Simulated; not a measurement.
Geometry optimisation, DFT PBE-D3(BJ), scalar-relativistic, plane waves, PAW.

The input (input.yaml):

```yaml
crystal:
  lattice:
    - [7.243, 0.0, 0.0]
    - [0.0, 5.65, 0.0]
    - [0.0, 0.0, 18.227185]
  atoms:
    - { symbol: Sn, position: [0.0, 0.0, 0.0548631] }
    - { symbol: S, position: [0.5, 0.7435, 0.169575] }
    - { symbol: S, position: [0.25, 0.2565, 0.112219] }
    - { symbol: Sn, position: [0.25, 0.0, 0.2269309] }
    - { symbol: S, position: [0.25, 0.7435, 0.3416427] }
    - { symbol: S, position: [0.5, 0.2565, 0.2842868] }
    - { symbol: Sn, position: [0.5, 0.0, 0.0548631] }
    - { symbol: S, position: [1.0, 0.7435, 0.169575] }
    - { symbol: S, position: [0.75, 0.2565, 0.112219] }
    - { symbol: Sn, position: [0.75, 0.0, 0.2269309] }
    - { symbol: S, position: [0.75, 0.7435, 0.3416427] }
    - { symbol: S, position: [1.0, 0.2565, 0.2842868] }
    - { symbol: Cl, position: [0.4057529, 0.0294468, 0.4645361] }
    - { symbol: H, position: [0.5498867, 0.1341781, 0.4892245] }
basis:
  ecutwfc: 420.0
kpoints:
  mp_grid: { grid: [2, 2, 1] }
hamiltonian:
  xc: pbe
  dispersion: d3bj
scf:
  occupations: { method: fermi_dirac, width: 0.05 }
  lower_state_search: "off"
relax:
  f_tol: 0.03
  max_steps: 60
  adjacent_minimum: "off"
  constraints: [{ sites: [0, 2, 6, 8] }]
output:
  write_density: true
  write_potential: true
  elf: true
  volumetric_format: npy
```

Launched with:

```bash
$ dft run input.yaml --threads 2 --pin off --max-ram 5120MiB --backend cpu --events-out ev --progress --plain --runs-dir out
```

Where does it end, and by what steps?

The run converged. The force dipped under the threshold on the way, but the program's further checks kept it going. Limits of this set-up: coarse k mesh, thin slab, slab without dipole correction, a typed lattice constant that wasn't relaxed here. After 26 steps the energy has fallen by 4.053 eV; H14 moved furthest, 1.92 Å. Parted: Sn4–S5 (2.54 → 3.56 Å). Joined: S5–S11 (3.62 → 2.01 Å), S5–S12 (3.46 → 2.15 Å).

```tsv
step	energy less start (eV)	largest force component (eV/Å)	accepted
0	0.0000	1.299	yes
1	-0.3782	0.498	yes
2	-0.5551	0.631	yes
3	-0.7660	0.713	yes
4	-1.0964	1.132	yes
5	-1.7251	1.768	yes
6	-2.6678	2.333	yes
7	-3.4820	1.874	yes
8	-3.6538	2.177	yes
9	-3.8205	0.381	yes
10	-3.8471	0.882	yes
11	-3.8868	0.521	yes
12	-3.9148	0.397	yes
13	-3.9425	0.390	yes
14	-3.9698	0.337	yes
15	-3.9931	0.238	yes
16	-4.0108	0.121	yes
17	-4.0242	0.133	yes
18	-4.0348	0.220	yes
19	-4.0432	0.205	yes
20	-4.0454	0.268	yes
21	-4.0502	0.104	yes
22	-4.0517	0.029	yes
23	-4.0517	0.029	yes
24	-4.0529	0.040	yes
25	-4.0534	0.009	yes
26	-4.0534	0.008	yes
```

```xyz
14
Lattice="7.2430 0.0000 0.0000 0.0000 5.6500 0.0000 0.0000 0.0000 18.2272" Properties=species:S:1:pos:R:3
Sn 0.000 0.000 1.000
S 3.576 4.148 3.174
S 1.811 1.449 2.045
Sn 1.872 0.140 4.192
S 0.428 3.244 6.215
S 3.642 1.240 5.488
Sn 3.622 0.000 1.000
S 7.329 4.244 3.152
S 5.432 1.449 2.045
Sn 5.395 -0.103 4.289
S 5.830 4.036 6.364
S 7.334 1.159 5.816
Cl 2.791 -0.723 8.303
H 3.189 0.060 7.316
```

Whether the end is a true minimum wasn't checked by a vibrational analysis.

Run time: 2.2 min on 2 threads of Intel(R) Xeon(R) 6975P-C (Granite Rapids) (shared host), peak memory 1.2 GiB.
